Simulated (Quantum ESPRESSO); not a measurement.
**Ga3Se: equation of state with LDA**

Ga3Se:

```
Se Ga
1.0
     4.43246    0.00000    0.00000
     0.00000    4.43246    0.00000
     0.00000    0.00000    4.43246
Se Ga
1 3
Direct
  0.00000 0.00000 0.00000
  0.50000 0.50000 0.00000
  0.50000 0.00000 0.50000
  0.00000 0.50000 0.50000
```

The cell comes from a database or a generator and needn't be the stable form of this composition.

```json
{
 "Program": "Quantum ESPRESSO 7.5",
 "Task": "equation of state",
 "Functional": "LDA",
 "Potentials or basis": "GBRV 1.5 LDA",
 "Cutoff": "762 eV",
 "Density cutoff": "6095 eV",
 "k mesh": "6 × 6 × 6",
 "Occupations": "fermi-dirac, width 0.05 eV",
 "Spin": "no spin polarisation",
 "Form of the LDA correlation": "PZ81",
 "Mixing beta": "0.5",
 "Most SCF iterations": "120",
 "SCF threshold": "8e-10 Ry"
}
```

```
Equilibrium volume : 19.30 Å³/atom (rough: see the caveat)
Bulk modulus       : 54 GPa (rough)
```

Energy against volume, from the lowest point:
| volume (Å³/atom) | energy (meV/atom) |
| --- | --- |
| 20.465 | 0.00 |
| 20.900 | 8.61 |
| 21.335 | 19.35 |
| 21.771 | 31.86 |
| 22.206 | 46.00 |
| 22.642 | 61.55 |
| 23.077 | 78.31 |

All runs of the series together: 4.5 min on 2 threads of Arm Neoverse V2 (shared host).

Caveat: the minimum lies near or beyond the end of the volumes run.
